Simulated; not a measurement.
# TiO2: Cl on a O site

Aim: put Cl on a O site into a supercell of TiO2 (C2/m host), relax it, and see where its spin, its levels and any extra charge sit.

Program: an electronic-structure code. Level of theory: DFT PBE, scalar-relativistic, plane waves, PAW. These are calculated values, not measurements.

**1. Starting point**

It takes space group C2/m (No. 12, monoclinic). The conventional cell has a = 12.307 Å, b = 3.767 Å, c = 6.616 Å, α = 90.00°, β = 106.95°, γ = 90.00°. Around Ti (site symmetry m) lie 5 O at 1.78 to 2.03 Å. Ti (site symmetry m) is surrounded by 6 O at 1.86 to 2.16 Å. O (site symmetry m) is surrounded by 3 Ti at 1.86 to 2.16 Å. O (site symmetry m) has 3 Ti at 1.94 to 2.03 Å in its first shell of neighbours. O (site symmetry m) has 2 Ti at 1.78 to 1.87 Å in its first shell of neighbours. Around O (site symmetry m) lie 3 Ti at 1.96 to 2.16 Å.

Structure file:

```xyz
48
Lattice="0.0000 -7.5339 0.0000 -4.2253 -1.8835 -6.3290 8.0819 -1.8835 -6.3290" Properties=species:S:1:pos:R:3 pbc="T T T"
Ti    0.0721   -3.7669   -8.1249
Ti    0.0721   -7.5339   -8.1249
Ti    6.2257   -5.6504   -8.1249
Ti    6.2257   -9.4173   -8.1249
Ti    3.7166   -3.7669   -8.1618
Ti    1.7883   -3.7669   -1.8329
Ti    3.7166   -7.5339   -8.1618
Ti    1.7883   -7.5339   -1.8329
Ti   -2.3690   -1.8835   -4.5331
Ti   -2.3690   -5.6504   -4.5330
Ti    3.7846   -3.7669   -4.5331
Ti    3.7846   -7.5339   -4.5331
Ti    2.0684   -3.7669  -10.8251
Ti    0.1400   -3.7669   -4.4961
Ti    2.0684   -7.5339  -10.8251
Ti    0.1400   -7.5339   -4.4961
O     3.8614   -3.7669  -10.3163
O     1.9330   -3.7669   -3.9874
O     3.8614   -7.5339  -10.3163
O     1.9330   -7.5339   -3.9874
O     2.2650   -1.8835   -1.8569
O     2.2650   -5.6504   -1.8569
O     4.1933   -5.6504   -8.1859
O     4.1933   -9.4173   -8.1859
O    -2.5998   -1.8835   -6.2992
O    -2.5998   -5.6504   -6.2992
O     3.5538   -3.7669   -6.2992
O     3.5538   -7.5339   -6.2992
O     1.9236   -3.7669   -8.6706
O    -0.0047   -3.7669   -2.3416
O     1.9236   -7.5339   -8.6706
O    -0.0047   -7.5339   -2.3416
O     4.1690   -1.8835   -4.1297
O    -1.9846   -3.7669   -4.1297
O     4.1690   -5.6504   -4.1297
O    -1.9846   -7.5339   -4.1297
O     0.3029   -3.7669   -6.3588
O     0.3029   -7.5339   -6.3588
O     6.4565   -5.6504   -6.3588
O     6.4565   -9.4173   -6.3588
O     5.8412   -3.7669   -8.5283
O    -0.3124   -5.6504   -8.5283
O     5.8412   -7.5339   -8.5283
O    -0.3124   -9.4173   -8.5283
O    -0.3367   -1.8835   -4.4721
O    -0.3367   -5.6504   -4.4721
O     1.5916   -5.6504  -10.8010
O     1.5917   -9.4173  -10.8010
```

The runs take a perfect supercell of 48 atoms; the defect goes to fractional position (0.092, 0.757, 0.873).

**2. The perfect supercell**

input.yaml

```yaml
crystal:
  lattice:
    - [0.0, -7.533873, 0.0]
    - [-4.225251, -1.883468, -6.328967]
    - [8.081903, -1.883468, -6.328967]
  atoms:
    - { symbol: Ti, position: [0.17906, 0.837166, 0.446595] }
    - { symbol: Ti, position: [0.67906, 0.837166, 0.446595] }
    - { symbol: Ti, position: [0.42906, 0.337166, 0.946595] }
    - { symbol: Ti, position: [0.92906, 0.337166, 0.946595] }
    - { symbol: Ti, position: [0.1776, 0.544871, 0.74473] }
    - { symbol: Ti, position: [0.4276, 0.044871, 0.24473] }
    - { symbol: Ti, position: [0.6776, 0.544871, 0.74473] }
    - { symbol: Ti, position: [0.9276, 0.044871, 0.24473] }
    - { symbol: Ti, position: [0.07094, 0.662834, 0.053405] }
    - { symbol: Ti, position: [0.570941, 0.662832, 0.053405] }
    - { symbol: Ti, position: [0.32094, 0.162834, 0.553405] }
    - { symbol: Ti, position: [0.82094, 0.162834, 0.553405] }
    - { symbol: Ti, position: [0.0724, 0.955129, 0.75527] }
    - { symbol: Ti, position: [0.3224, 0.455129, 0.25527] }
    - { symbol: Ti, position: [0.5724, 0.955129, 0.75527] }
    - { symbol: Ti, position: [0.8224, 0.455129, 0.25527] }
    - { symbol: O, position: [0.092495, 0.756657, 0.873363] }
    - { symbol: O, position: [0.342495, 0.256657, 0.373363] }
    - { symbol: O, position: [0.592495, 0.756657, 0.873363] }
    - { symbol: O, position: [0.842495, 0.256657, 0.373363] }
    - { symbol: O, position: [0.176651, 0.008628, 0.284768] }
    - { symbol: O, position: [0.676651, 0.008629, 0.284768] }
    - { symbol: O, position: [0.426651, 0.508629, 0.784768] }
    - { symbol: O, position: [0.926651, 0.508629, 0.784767] }
    - { symbol: O, position: [0.001177, 0.864835, 0.130457] }
    - { symbol: O, position: [0.501177, 0.864834, 0.130457] }
    - { symbol: O, position: [0.251177, 0.364834, 0.630457] }
    - { symbol: O, position: [0.751177, 0.364834, 0.630457] }
    - { symbol: O, position: [0.157505, 0.743343, 0.626637] }
    - { symbol: O, position: [0.407505, 0.243342, 0.126637] }
    - { symbol: O, position: [0.657505, 0.743342, 0.626637] }
    - { symbol: O, position: [0.907505, 0.243342, 0.126637] }
    - { symbol: O, position: [0.086875, 0.089738, 0.562762] }
    - { symbol: O, position: [0.336875, 0.589738, 0.062762] }
    - { symbol: O, position: [0.586875, 0.089738, 0.562762] }
    - { symbol: O, position: [0.836875, 0.589739, 0.062761] }
    - { symbol: O, position: [0.248823, 0.635165, 0.369543] }
    - { symbol: O, position: [0.748823, 0.635166, 0.369543] }
    - { symbol: O, position: [0.498823, 0.135165, 0.869543] }
    - { symbol: O, position: [0.998823, 0.135165, 0.869543] }
    - { symbol: O, position: [0.163125, 0.410261, 0.937239] }
    - { symbol: O, position: [0.413125, 0.910261, 0.437239] }
    - { symbol: O, position: [0.663125, 0.410261, 0.937239] }
    - { symbol: O, position: [0.913125, 0.910261, 0.437239] }
    - { symbol: O, position: [0.073349, 0.491372, 0.215232] }
    - { symbol: O, position: [0.573349, 0.491371, 0.215232] }
    - { symbol: O, position: [0.323349, 0.991371, 0.715232] }
    - { symbol: O, position: [0.823349, 0.991371, 0.715233] }
basis:
  ecutwfc: 420
  fft_grid_basis: typed
kpoints:
  mp_grid: { grid: [2, 2, 1] }
hamiltonian:
  xc: pbe
  pseudopotentials: { kind: paw }
scf:
  occupations: { method: gaussian, width: 0.05 }
output:
  forces: true
  stress: false
  eigenvalues: true
  bader: false
  write_density: true
  volumetric_format: npy
```

Run with:

```bash
> dft run input.yaml --threads 4 --pin off --max-ram 10240MiB --backend cpu --events-out ev --progress --plain --runs-dir out
```

Output, cut to the lines that bear on the results:

```text
Warning: the atoms were moved onto the symmetric positions of the space group found under crystal.symmetry.tolerance 1.0e-5 (fractional; no operation is sought that the atoms, as they stand in a round, miss by more than twice it, and no atom is moved by as much as it), and the run uses [...]
Warning: RAYON_NUM_THREADS=4 ignored (pool sized by the plan → 4); use --threads N
[...]
Pseudopotentials: kind: paw
Pseudopotential: Ti, paw, valence charge 12, recommended cutoff 420 eV (normal), Ti.paw
Pseudopotential: O, paw, valence charge 6, recommended cutoff 420 eV (normal), O.paw
Functional definition: PBE
[...]
Crystal: 48 atoms, lattice volume = 586.825 Å³
Basis set: ecut = 420 eV, 11453 PW (Γ), exchange–correlation on 108×108×144 points (8 copies of the dense FFT grid, shifted against one another)
[...]
k-points: 4
[...]
SCF iter   1: F=—  HF=-58220.289552 eV  |F-HF|=—  |Δ(HF+E_count)|=         —  Δρ=4.85e-3  dr2=1.22e-1  ethr=1.77e-3  ⟨swp⟩=5.0  Hψ=3608  notcnv=0  defer=16
[...]
SCF iter  11: F=-58220.280924 eV  HF=-58220.280924 eV  |F-HF|=8.25e-9  |Δ(HF+E_count)|=   6.62e-8  Δρ=2.67e-6  dr2=4.89e-8  ethr=2.60e-11  ⟨swp⟩=9.2  Hψ=3381  notcnv=0
[...]
SCF converged after 11 iterations
Free energy (F): -58220.280924 eV
[...]
E sigma→0 (E₀):  -58220.280924 eV
Fermi energy:    7.523029 eV
[...]
--- Forces (eV/Å), atoms counted from 1 ---
  atom   1  Ti     0.04837195    -0.00816123     0.18209426
  atom   2  Ti     0.04837195    -0.00816123     0.18209426
  atom   3  Ti     0.04837195    -0.00816123     0.18209426
  atom   4  Ti     0.04837195    -0.00816123     0.18209426
  atom   5  Ti    -0.01313677     0.01270152     0.06587434
  atom   6  Ti    -0.01313677     0.01270152     0.06587434
  atom   7  Ti    -0.01313677     0.01270152     0.06587434
  atom   8  Ti    -0.01313677     0.01270152     0.06587434
[...]
--- Band table (eV) ---
[...]
```

It took 22 s on 4 threads of Arm Neoverse V1, shared host; peak memory 2.6 GiB.

**3. Relaxing the defect cell**

Atoms within 3.2 Å of the site are nudged at random by about 0.03 Å, and the nearest get small starting moments, so that symmetry and spin can break.

input.yaml

```yaml
crystal:
  lattice:
    - [0.0, -7.533873, 0.0]
    - [-4.225251, -1.883468, -6.328967]
    - [8.081903, -1.883468, -6.328967]
  atoms:
    - { symbol: Ti, position: [0.17906, 0.837166, 0.446595] }
    - { symbol: Ti, position: [0.67906, 0.837166, 0.446595] }
    - { symbol: Ti, position: [0.42906, 0.337166, 0.946595] }
    - { symbol: Ti, position: [0.92906, 0.337166, 0.946595] }
    - { symbol: Ti, position: [0.1734874192, 0.5444916625, 0.7414196948], spin: 0.5 }
    - { symbol: Ti, position: [0.4276, 0.044871, 0.24473] }
    - { symbol: Ti, position: [0.6776, 0.544871, 0.74473] }
    - { symbol: Ti, position: [0.9276, 0.044871, 0.24473] }
    - { symbol: Ti, position: [0.0691250056, 0.6604393253, 0.0511154962], spin: 0.5 }
    - { symbol: Ti, position: [0.570941, 0.662832, 0.053405] }
    - { symbol: Ti, position: [0.32094, 0.162834, 0.553405] }
    - { symbol: Ti, position: [0.82094, 0.162834, 0.553405] }
    - { symbol: Ti, position: [0.0772492631, 0.9521364302, 0.7564811894], spin: 0.5 }
    - { symbol: Ti, position: [0.3224, 0.455129, 0.25527] }
    - { symbol: Ti, position: [0.5724, 0.955129, 0.75527] }
    - { symbol: Ti, position: [0.8224, 0.455129, 0.25527] }
    - { symbol: Cl, position: [0.0915195834, 0.7511377815, 0.8731730729], spin: 0.5 }
    - { symbol: O, position: [0.342495, 0.256657, 0.373363] }
    - { symbol: O, position: [0.592495, 0.756657, 0.873363] }
    - { symbol: O, position: [0.842495, 0.256657, 0.373363] }
    - { symbol: O, position: [0.176651, 0.008628, 0.284768] }
    - { symbol: O, position: [0.676651, 0.008629, 0.284768] }
    - { symbol: O, position: [0.4307887812, 0.5071830997, 0.781752186] }
    - { symbol: O, position: [0.9305299348, 0.5012215004, 0.7813048557] }
    - { symbol: O, position: [0.0022117338, 0.8607646286, 0.1314202317] }
    - { symbol: O, position: [0.501177, 0.864834, 0.130457] }
    - { symbol: O, position: [0.251177, 0.364834, 0.630457] }
    - { symbol: O, position: [0.751177, 0.364834, 0.630457] }
    - { symbol: O, position: [0.1505474728, 0.7398444504, 0.6265762907] }
    - { symbol: O, position: [0.407505, 0.243342, 0.126637] }
    - { symbol: O, position: [0.657505, 0.743342, 0.626637] }
    - { symbol: O, position: [0.907505, 0.243342, 0.126637] }
    - { symbol: O, position: [0.086875, 0.089738, 0.562762] }
    - { symbol: O, position: [0.3391723565, 0.5873414864, 0.0652812263] }
    - { symbol: O, position: [0.586875, 0.089738, 0.562762] }
    - { symbol: O, position: [0.8401719123, 0.5868382219, 0.0626257214] }
    - { symbol: O, position: [0.248823, 0.635165, 0.369543] }
    - { symbol: O, position: [0.748823, 0.635166, 0.369543] }
    - { symbol: O, position: [0.498823, 0.135165, 0.869543] }
    - { symbol: O, position: [1.0044841767, 0.134805954, 0.8635204808] }
    - { symbol: O, position: [0.1643093183, 0.4116201905, 0.9398957671] }
    - { symbol: O, position: [0.413125, 0.910261, 0.437239] }
    - { symbol: O, position: [0.663125, 0.410261, 0.937239] }
    - { symbol: O, position: [0.913125, 0.910261, 0.437239] }
    - { symbol: O, position: [0.073349, 0.491372, 0.215232] }
    - { symbol: O, position: [0.573349, 0.491371, 0.215232] }
    - { symbol: O, position: [0.3251958411, 0.9893722248, 0.7178388716] }
    - { symbol: O, position: [0.8210082934, 0.9989068324, 0.717028744] }
magnetization:
  spin_polarized: true
basis:
  ecutwfc: 420
  fft_grid_basis: typed
kpoints:
  mp_grid: { grid: [2, 2, 1] }
hamiltonian:
  xc: pbe
  pseudopotentials: { kind: paw }
scf:
  occupations: { method: gaussian, width: 0.05 }
output:
  forces: true
  stress: false
  eigenvalues: false
  bader: false
  write_density: false
  volumetric_format: npy
  populations: true
relax:
  adjacent_minimum: "off"
  max_steps: 30
  f_tol: 0.05
```

Run with:

```bash
> dft run input.yaml --threads 4 --pin off --max-ram 10240MiB --backend cpu --events-out ev --progress --plain --runs-dir out
```

Output:

```text
settings of this run that can trade accuracy for cost: output.eigenvalues: false. Do not mix this run's numbers with those of runs without the same settings; the input reference describes each key
Warning: RAYON_NUM_THREADS=4 ignored (pool sized by the plan → 4); use --threads N
Engine: dft, aarch64-unknown-linux-gnu
Pseudopotentials: kind: paw
Pseudopotential: Ti, paw, valence charge 12, recommended cutoff 420 eV (normal), Ti.paw
Pseudopotential: Cl, paw, valence charge 7, recommended cutoff 420 eV (normal), Cl.paw
Pseudopotential: O, paw, valence charge 6, recommended cutoff 420 eV (normal), O.paw
Functional definition: PBE
  parameter kappa = 0.804
  parameter beta = 0.06672455060314922
  exchange = pbe_x(kappa = kappa, mu = beta*pi^2/3)
  correlation = pbe_c(beta = beta)
Crystal: 48 atoms, lattice volume = 586.825 Å³
Basis set: ecut = 420 eV, 11453 PW (Γ), exchange–correlation on 108×108×144 points (8 copies of the dense FFT grid, shifted against one another)
Bands: 242, of which v1, the nominal top of the filled ones, is band 193 counted from 1 (192 counted from 0)
Symmetry: 1 space group operations
Space group: P1 (ITA 1), of the structure as read, at distance tolerance 8.4e-5 Å
Magnetic group: BNS 1.1 (UNI 1), of the structure as read, at distance tolerance 8.4e-5 Å
k-points: 4
Non-local potential: Ti, projectors of the file, l = 0: 3, l = 1: 2, l = 2: 3, l = 3: 1
Non-local potential: Cl, projectors of the file, l = 0: 2, l = 1: 2, l = 2: 2
Non-local potential: O, projectors of the file, l = 0: 2, l = 1: 2, l = 2: 1
PAW form: soft (Blöchl's): semilocal exchange-correlation on the pseudo side does not see the compensation charge
PAW one-centre angular grid: Ti, 590 points (default); XC on 64 Gauss nodes
PAW one-centre angular grid: Cl, 110 points (default); XC on 64 Gauss nodes
PAW one-centre angular grid: O, 110 points (default); XC on 64 Gauss nodes
Initial density: superposition of atomic densities (chi_scale 0.1, normalization cell, long waves kept (reshape's long-wave potential 0.26 eV rms))
Starting moments: Σ|m| = 2 μB on 4 of 48 sites
Initial wavefunctions: pseudopotential atomic-orbital guess
Functional: x = pbe(κ = 0.804, μ = 0.2195149727645171), c = pbe(β = 0.06672455060314922)
SCF iter   1: F=—  HF=-58727.318242 eV  |F-HF|=—  |Δ(HF+E_count)|=         —  Δρ=3.01e-2 (↑2.95e-2 ↓3.01e-2)  dr2=2.36e1  dr2_m=1.81e-1  M=1.000 μB ∫|m|=1.327 μB  β_m=0.30  ethr=3.10e-3  ⟨swp⟩=5.2  Hψ=6865  notcnv=0  defer=92
Mixer restart at iter 1: flushing history
preconditioner: auto → Resta (q_TF=auto, 2.543 Å⁻¹)  ε∞=7.2  [insulator: Δε(μ)=0.147 eV  Ē_g=9.900 eV  σ=0.050 eV  W_gap=0.96  n_scr=158 (ndim 8)  ℏωp=24.6 eV  f_vac=0.044  D(μ)=1.35/eV (n_scr^D=2)  ε∞_Penn≈7.2]
spin=Collinear: Resta preconditioning applied to the charge; magnetization (m = ρ↑ − ρ↓) channel mixes plain (no charge-response kernel on spin).
SCF iter   2: F=—  HF=-58725.643102 eV  |F-HF|=—  |Δ(HF+E_count)|=    1.68e0  Δρ=2.05e-2 (↑1.98e-2 ↓2.05e-2)  dr2=1.13e1  dr2_m=9.59e-2  M=1.000 μB ∫|m|=1.313 μB  β_m=0.51  ethr=3.10e-3  ⟨swp⟩=3.0  Hψ=3286  notcnv=0  defer=353
SCF iter   3: F=—  HF=-58726.109956 eV  |F-HF|=—  |Δ(HF+E_count)|=   4.67e-1  Δρ=1.06e-2 (↑1.05e-2 ↓1.06e-2)  dr2=3.84e0  dr2_m=1.51e-2  M=1.000 μB ∫|m|=1.245 μB  β_m=0.54  ethr=2.92e-3  ⟨swp⟩=2.2  Hψ=2753  notcnv=0  defer=353
SCF iter   4: F=—  HF=-58725.590405 eV  |F-HF|=—  |Δ(HF+E_count)|=   5.20e-1  Δρ=4.28e-3 (↑4.28e-3 ↓4.13e-3)  dr2=5.85e-1  dr2_m=1.15e-3  M=1.000 μB ∫|m|=1.203 μB  β_m=0.60  ethr=9.97e-4  ⟨swp⟩=2.0  Hψ=3090  notcnv=0  defer=336
SCF iter   5: F=—  HF=-58725.672349 eV  |F-HF|=—  |Δ(HF+E_count)|=   8.19e-2  Δρ=2.53e-3 (↑2.53e-3 ↓2.48e-3)  dr2=1.79e-1  dr2_m=5.49e-4  M=1.000 μB ∫|m|=1.180 μB  β_m=0.66  ethr=1.52e-4  ⟨swp⟩=2.0  Hψ=3060  notcnv=0  defer=336
SCF iter   6: F=—  HF=-58725.752607 eV  |F-HF|=—  |Δ(HF+E_count)|=         —  Δρ=1.35e-3 (↑1.35e-3 ↓1.29e-3)  dr2=6.72e-2  dr2_m=2.44e-4  M=1.000 μB ∫|m|=1.166 μB  β_m=0.66  ethr=4.66e-5  ⟨swp⟩=2.4  Hψ=3000  notcnv=0  defer=325
[... 112 lines left out ...]
    - { symbol: O, position: [0.5896781652097637, 0.7631912825237392, 0.8750514179508999] }
    - { symbol: O, position: [0.8346562814481197, 0.24861936558117917, 0.37216074360098805] }
    - { symbol: O, position: [0.17765241992480063, 0.008387209761964304, 0.2848265622583632] }
    - { symbol: O, position: [0.6766153734943819, 0.002430455781993718, 0.2846683049814512] }
    - { symbol: O, position: [0.42259106254617834, 0.5141788388320303, 0.7857873064831813] }
    - { symbol: O, position: [0.9258140695775354, 0.5213776431169875, 0.7854001413699471] }
    - { symbol: O, position: [0.0014284295348057363, 0.8394879445292039, 0.15817274695939085] }
    - { symbol: O, position: [0.5019369029060415, 0.8558398387582663, 0.1326385317511353] }
    - { symbol: O, position: [0.2557443789818793, 0.36594866698464446, 0.6251214778150841] }
    - { symbol: O, position: [0.7463070850858466, 0.3681435143736945, 0.6324054938920771] }
    - { symbol: O, position: [0.15824403830216754, 0.7465853437799405, 0.6225142683359874] }
    - { symbol: O, position: [0.4119071535780895, 0.23613765733270098, 0.12361243864006898] }
    - { symbol: O, position: [0.6560121071064047, 0.7436060742683901, 0.6253904555902146] }
    - { symbol: O, position: [0.9093374249922916, 0.23165339733968576, 0.12243660937721562] }
    - { symbol: O, position: [0.08436962808111301, 0.10844941774773148, 0.5508850471514808] }
    - { symbol: O, position: [0.3367524658775186, 0.5831247484517492, 0.07158468043680408] }
    - { symbol: O, position: [0.5883561034655862, 0.09101069748956192, 0.5584353641828266] }
    - { symbol: O, position: [0.8366158825755245, 0.5820405466558082, 0.07075273975938295] }
    - { symbol: O, position: [0.2547650570328863, 0.6281045193839786, 0.3673590015377045] }
    - { symbol: O, position: [0.7467485254398848, 0.6281936500843943, 0.37000791911432174] }
    - { symbol: O, position: [0.49689025333901127, 0.14226511740109593, 0.8627107761104091] }
    - { symbol: O, position: [0.9971233951989925, 0.16419653630483455, 0.8505259468636273] }
    - { symbol: O, position: [0.16222520196861812, 0.4125464974229122, 0.9410113584141894] }
    - { symbol: O, position: [0.41390859826153664, 0.9054452072982802, 0.43648063153357575] }
    - { symbol: O, position: [0.6608354956725255, 0.4165610470538489, 0.9369636932251025] }
    - { symbol: O, position: [0.9152013731063862, 0.902893889987673, 0.4371024765309707] }
    - { symbol: O, position: [0.0763914932966536, 0.4631853396546495, 0.23033886049920457] }
    - { symbol: O, position: [0.5772665049449375, 0.47877437906976883, 0.21577200359487392] }
    - { symbol: O, position: [0.3281321684280834, 0.9901623231310998, 0.7064129322738223] }
    - { symbol: O, position: [0.823115509902721, 0.9908088696867052, 0.7080187429619664] }
--- Löwdin populations: 48 sites ---
  site symbol       q [e]    m [muB]
     0     Ti     10.6681    -0.0000
     1     Ti     10.6552    -0.0000
     2     Ti     10.6662    -0.0000
     3     Ti     10.6716     0.0000
     4     Ti     10.6923    -0.0000
     5     Ti     10.6491     0.0000
     6     Ti     10.6540     0.0000
     7     Ti     10.6537     0.0000
     8     Ti     10.7898     0.0000
     9     Ti     10.6634     0.0000
    10     Ti     10.7070    -0.0000
    11     Ti     10.7100    -0.0000
    12     Ti     10.7998     0.0000
    13     Ti     10.6748     0.0000
    14     Ti     10.6596    -0.0000
    15     Ti     10.6754     0.0000
    16     Cl      7.1828    -0.0000
    17      O      6.6149    -0.0000
    18      O      6.6435    -0.0000
    19      O      6.6230    -0.0000
    20      O      6.6562    -0.0000
    21      O      6.6519    -0.0000
    22      O      6.6678    -0.0000
    23      O      6.6693    -0.0000
    24      O      6.5348    -0.0000
    25      O      6.5394    -0.0000
    26      O      6.5447     0.0000
    27      O      6.5522    -0.0000
    28      O      6.6443     0.0000
    29      O      6.6482     0.0000
    30      O      6.6377    -0.0000
    31      O      6.6556    -0.0000
    32      O      6.6599     0.0000
    33      O      6.6953    -0.0000
    34      O      6.6719     0.0000
    35      O      6.7051    -0.0000
    36      O      6.5451     0.0000
    37      O      6.5438     0.0000
    38      O      6.5458     0.0000
    39      O      6.5332    -0.0000
    40      O      6.7078     0.0000
    41      O      6.7106     0.0000
    42      O      6.7157    -0.0000
    43      O      6.7064     0.0000
    44      O      6.6276    -0.0000
    45      O      6.6262    -0.0000
    46      O      6.6406     0.0000
    47      O      6.6399     0.0000
  spilling = 0.003296 (of n_electrons = 385.000000)
settings of this run that can trade accuracy for cost: output.eigenvalues: false. Do not mix this run's numbers with those of runs without the same settings; the input reference describes each key
```

It took 5 min on 4 threads of Arm Neoverse V1, shared host; peak memory 3.1 GiB.

```
step  energy from step 1 (eV)  largest force component (eV/Å)
   1                    0.000                          13.194
   2                   -3.677                           4.905
   3                   -5.020                           1.135
   4                   -5.247                           0.518
   5                   -5.290                           0.261
   6                   -5.303                           0.076
   7                   -5.308                           0.038
```

[end of part 1 of 4]
